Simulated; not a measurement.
# Be2B: how the settings move a single-point run

Question: which choices in the input matter for Be2B?

Program: an electronic-structure code. Level of theory: reference: DFT, PBE, PAW with the program's default frozen-core files, scalar-relativistic. These are calculated values, not measurements.

**1. The starting structure**

It takes space group Fm-3m (No. 225, cubic). Conventional cell: a = 4.574 Å, b = 4.574 Å, c = 4.574 Å, α = 90.00°, β = 90.00°, γ = 90.00°. Around Be (site symmetry -43m) lie 4 B at 1.98 Å. B (site symmetry m-3m) has 8 Be at 1.98 Å as nearest neighbours.

Coordinates:

```
CELL_PARAMETERS angstrom
0.00000 2.28688 2.28688
2.28688 0.00000 2.28688
2.28688 2.28688 0.00000
ATOMIC_POSITIONS crystal
Be 0.75000 0.75000 0.75000
Be 0.25000 0.25000 0.25000
B 0.00000 0.00000 0.00000
```

**2. Baseline**

Input file input.yaml:

```yaml
crystal:
  lattice:
    - [0.0, 2.2868789639, 2.2868789639]
    - [2.2868789639, 0.0, 2.2868789639]
    - [2.2868789639, 2.2868789639, 0.0]
  atoms:
    - { symbol: Be, position: [0.75, 0.75, 0.75] }
    - { symbol: Be, position: [0.25, 0.25, 0.25] }
    - { symbol: B, position: [0.0, 0.0, 0.0] }
kpoints:
  mp_grid: { grid: [11, 11, 11] }
scf:
  occupations: { method: fermi_dirac, width: 0.05 }
hamiltonian:
  xc: pbe
  pseudopotentials: { kind: paw }
output:
  forces: true
  stress: true
  eigenvalues: true
  efg: { contact_densities: true }
  populations: true
```

Launch:

```console
$ dft run input.yaml --threads 1 --pin off --max-ram 3072MiB --backend cpu --events-out ev --progress --plain --runs-dir out
```

Excerpt of the output:

```text
[...]
Basis set: ecut = 420 eV, 459 PW (Γ), exchange–correlation on 48×48×48 points (8 copies of the dense FFT grid, shifted against one another)
[...]
k-points: 56 of 1331
[...]
SCF iter   1: F=—  HF=-341.315097 eV  |F-HF|=—  |Δ(HF+E_count)|=         —  Δρ=2.28e-3  dr2=1.64e-3  ethr=1.77e-3  ⟨swp⟩=5.2  Hψ=3471  notcnv=0
preconditioner: auto → none  [metal: Δε(μ)=0.093 eV  Ē_g=11.917 eV  σ=0.050 eV  W_gap=0.42  n_scr=0 (ndim 8)  ℏωp=20.1 eV  f_vac=0.000  D(μ)=0.83/eV (n_scr^D=8)]
SCF iter   2: F=—  HF=-341.314680 eV  |F-HF|=—  |Δ(HF+E_count)|=   4.16e-4  Δρ=4.08e-4  dr2=2.90e-5  ethr=2.34e-5  ⟨swp⟩=1.3  Hψ=933  notcnv=0
[...]
SCF iter   5: F=-341.314677 eV  HF=-341.314677 eV  |F-HF|=4.28e-11  |Δ(HF+E_count)|=   7.06e-9  Δρ=4.38e-7  dr2=3.08e-11  ethr=6.04e-11  ⟨swp⟩=2.1  Hψ=612  notcnv=0
SCF iter   6: F=-341.314677 eV  HF=-341.314677 eV  |F-HF|=1.82e-12  |Δ(HF+E_count)|=  5.13e-11  Δρ=7.90e-8  dr2=8.48e-13  ethr=1.00e-12  ⟨swp⟩=1.4  Hψ=1406  notcnv=0
[...]
SCF converged after 6 iterations
Free energy (F): -341.314677 eV
[...]
E sigma→0 (E₀):  -341.311131 eV
[...]
Fermi energy:    6.848253 eV
[...]
  P = ⅓ Tr σ = -0.3611 GPa (-3.611 kbar)
[...]
```

Wall time 0.72 s (1 thread of AMD EPYC 9R45 (Zen 5), shared host); peak memory 0.36 GiB.

**3. Variant: mp_grid.grid [6, 6, 6], occupations.method tetrahedron, width left out**

Changes to input.yaml since step 2:

```diff
@@ -10,5 +10,5 @@
 kpoints:
-  mp_grid: { grid: [11, 11, 11] }
+  mp_grid: { grid: [6, 6, 6] }
 scf:
-  occupations: { method: fermi_dirac, width: 0.05 }
+  occupations: { method: tetrahedron }
 hamiltonian:
```

Launch:

```console
$ dft run input.yaml --threads 1 --pin off --max-ram 3072MiB --backend cpu --events-out ev --progress --plain --runs-dir out
```

Standard output:

```text
Warning: output.forces, output.stress, relax.cell or npt_langevin: where a Kohn–Sham band that disperses or a degenerate level is filled in part under the method tetrahedron, the forces or the stress that this run publishes need not agree with its energy (scf.occupations.method in the input reference, under Limitations); prefer a smearing scheme for the forces or the stress
Engine: dft
Pseudopotentials: kind: paw
Pseudopotential: Be, paw, valence charge 2, recommended cutoff 420 eV (normal)
Pseudopotential: B, paw, valence charge 3, recommended cutoff 420 eV (normal)
Functional definition: PBE
  parameter kappa = 0.804
  parameter beta = 0.06672455060314922
  exchange = pbe_x(kappa = kappa, mu = beta*pi^2/3)
  correlation = pbe_c(beta = beta)
Crystal: 3 atoms, lattice volume = 23.920 Å³
Basis set: ecut = 420 eV, 459 PW (Γ), exchange–correlation on 48×48×48 points (8 copies of the dense FFT grid, shifted against one another)
Bands: 8, of which v1, the nominal top of the filled ones, is band 4 counted from 1 (3 counted from 0)
Symmetry: 48 space group operations
Space group: Fm-3m (ITA 225), of the structure as read, at distance tolerance 2.9e-5 Å
k-points: 16 of 216
Non-local potential: Be, projectors of the file, l = 0: 2, l = 1: 2, l = 2: 1
Non-local potential: B, projectors of the file, l = 0: 2, l = 1: 2, l = 2: 1
PAW form: soft (Blöchl's): semilocal exchange-correlation on the pseudo side does not see the compensation charge
PAW one-centre angular grid: Be, 110 points (default); XC on 64 Gauss nodes
PAW one-centre angular grid: B, 110 points (default); XC on 64 Gauss nodes
Initial density: superposition of atomic densities (neutral atoms: chi_scale 0, normalization atom), corrected by the library's trained network
Initial wavefunctions: pseudopotential atomic-orbital guess
Functional: x = pbe(κ = 0.804, μ = 0.2195149727645171), c = pbe(β = 0.06672455060314922)
SCF iter   1: F=—  HF=-341.332170 eV  |F-HF|=—  |Δ(HF+E_count)|=         —  Δρ=2.65e-3  dr2=2.24e-3  ethr=1.77e-3  ⟨swp⟩=5.9  Hψ=969  notcnv=0
preconditioner: auto → none  [metal: no gap  n_scr=0 (ndim 8)  ℏωp=20.1 eV  f_vac=0.000]
SCF iter   2: F=—  HF=-341.331482 eV  |F-HF|=—  |Δ(HF+E_count)|=   6.89e-4  Δρ=4.18e-4  dr2=3.06e-5  ethr=3.20e-5  ⟨swp⟩=2.4  Hψ=335  notcnv=0
SCF iter   3: F=—  HF=-341.331480 eV  |F-HF|=—  |Δ(HF+E_count)|=   2.13e-6  Δρ=1.67e-4  dr2=3.52e-6  ethr=4.37e-7  ⟨swp⟩=2.9  Hψ=225  notcnv=0
SCF iter   4: F=-341.331481 eV  HF=-341.331481 eV  |F-HF|=5.07e-9  |Δ(HF+E_count)|=   1.48e-6  Δρ=7.02e-6  dr2=5.32e-9  ethr=1.43e-9  ⟨swp⟩=2.9  Hψ=536  notcnv=0
SCF 1 converged in 4 iterations: F = -341.331481 eV  dr2 = 5.32e-9
SCF converged after 4 iterations
Stability not checked: this state was not tested for a lower state beside it, because cold or Methfessel-Paxton smearing, or corrected tetrahedra, fill the levels in a way that the test cannot read (fill_not_monotonic; see scf.lower_state_search)
Free energy (F): -341.331481 eV
Harris-Foulkes:  -341.331481 eV  (|F-HF|=5.07e-9)
Internal energy: -341.329379 eV  (E = F + TS)
E sigma→0 (E₀):  -341.331481 eV
Entropy (-TS):   -0.002102 eV (-0.701 meV/atom)
Fermi energy:    6.672506 eV
--- Per-component energies (eV) ---
  E_band       = 17.275939
  E_kinetic    = 89.486223
  E_local      = -23.645955  (includes V_loc(G=0)·N_el)
  E_nonlocal   = 21.065705
  E_hartree    = 7.610257
  E_xc         = -71.309099
  E_vxc        = -79.257369  (∫ρ·V_xc dr)
  E_paw        = -197.822066  (= ΣΔE_a)
  E_vpaw       = -5.593266  (= ΣTr[D̂ρ^β])
  E_aug_tail   = -0.000003  (compensation charges beyond the density's cutoff)
  E_ewald      = -166.714441
  E_smearing   = -0.002102  (= −TS)
  E_closure    = -0.000000  (closes the sum)
  Σ components = -341.331481   (vs F -341.331481, Δ=0.00e0)
--- Forces (eV/Å), atoms counted from 1 ---
  atom   1  Be    -0.00000000     0.00000000     0.00000000
  atom   2  Be     0.00000000     0.00000000     0.00000000
  atom   3  B     -0.00000000     0.00000000    -0.00000000
  max |Σ_I F_I| component: 2.78e-17 eV/Å
--- Stress (GPa, compression-positive) ---
       -0.662484       0.000000       0.000000
       -0.000000      -0.662484       0.000000
        0.000000      -0.000000      -0.662484
  P = ⅓ Tr σ = -0.6625 GPa (-6.625 kbar)
--- PAW observables at the nuclei: V_zz in 10²¹ V/m², potentials from the cell's mean, atoms counted from 1 ---
  atom   1  Be V_zz =    -0.000000   η = 0.0000   by run symmetry: forbidden
            electrostatic potential = -242.651156 V   contact ρ = 238.762100 e/Å³
  atom   2  Be V_zz =    -0.000000   η = 0.0000   by run symmetry: forbidden
            electrostatic potential = -242.651156 V   contact ρ = 238.762100 e/Å³
  atom   3  B  V_zz =    -0.000000   η = 0.0000   by run symmetry: forbidden
            electrostatic potential = -324.352874 V   contact ρ = 486.745525 e/Å³
--- Band table (eV; the first three rows and the last of 16) ---
  k-point 0: bands = ["-4.4909", "9.6345", "9.6345", "9.6345", "11.3417", "11.3417", "11.3417", "17.6846"]
  k-point 1: bands = ["-4.0536", "6.4083", "8.6103", "8.6103", "12.5521", "12.5521", "13.6667", "17.5421"]
  k-point 2: bands = ["-2.7606", "2.7243", "7.7123", "7.7123", "12.6407", "12.6407", "15.1724", "17.6933"]
  k-point 15: bands = ["0.1139", "2.4608", "3.1398", "3.5681", "12.8936", "14.0443", "18.3009", "18.5552"]
--- Löwdin populations: 3 sites ---
  site symbol       q [e]
     0     Be      0.5479
     1     Be      0.5479
     2      B      5.3315
  spilling = 0.081809 (of n_electrons = 7.000000)
```

Run time: 0.5 s. Hardware: 1 thread of AMD EPYC 9R45 (Zen 5), shared host; peak memory 0.34 GiB.

Changing the k-point mesh and smearing moves the energy by -6.8 meV/atom (σ→0 values), and the pressure goes from -0.4 to -0.7 GPa. More than one kind of setting changed, and this run alone doesn't tell their shares apart. These settings are too coarse to quote as the system's properties.

**4. All runs together**

| run | ending | energy change | pressure (GPa) | gap (eV) | force (eV/Å) | cycles | time |
| --- | --- | --- | --- | --- | --- | --- | --- |
| reference | converged | 0 | -0.4 | 0.00 | 0.00 | 6 | 0.72 s |
| 1: mp_grid.grid [6, 6, 6], occupations.method tetrahedron, width left out | converged | -6.8 meV/atom (σ→0) | -0.7 | 0.00 | 0.00 | 4 | 0.5 s |

Residual by cycle in the longest SCF loop of each run; runs are numbered as in the table. The quantity is the density residual dr2, in eV.

```
cycle  reference    run 1
    1    0.00164  0.00224
    2     2.9e-5   3.1e-5
    3     3.5e-6   3.5e-6
    4     4.2e-9   5.3e-9
    5    3.1e-11        -
    6    8.5e-13        -
```

**Reading.** Changing the k-point mesh and smearing moves the energy by -6.8 meV/atom (σ→0 values), and the pressure goes from -0.4 to -0.7 GPa. More than one kind of setting changed, and this run alone doesn't tell their shares apart.
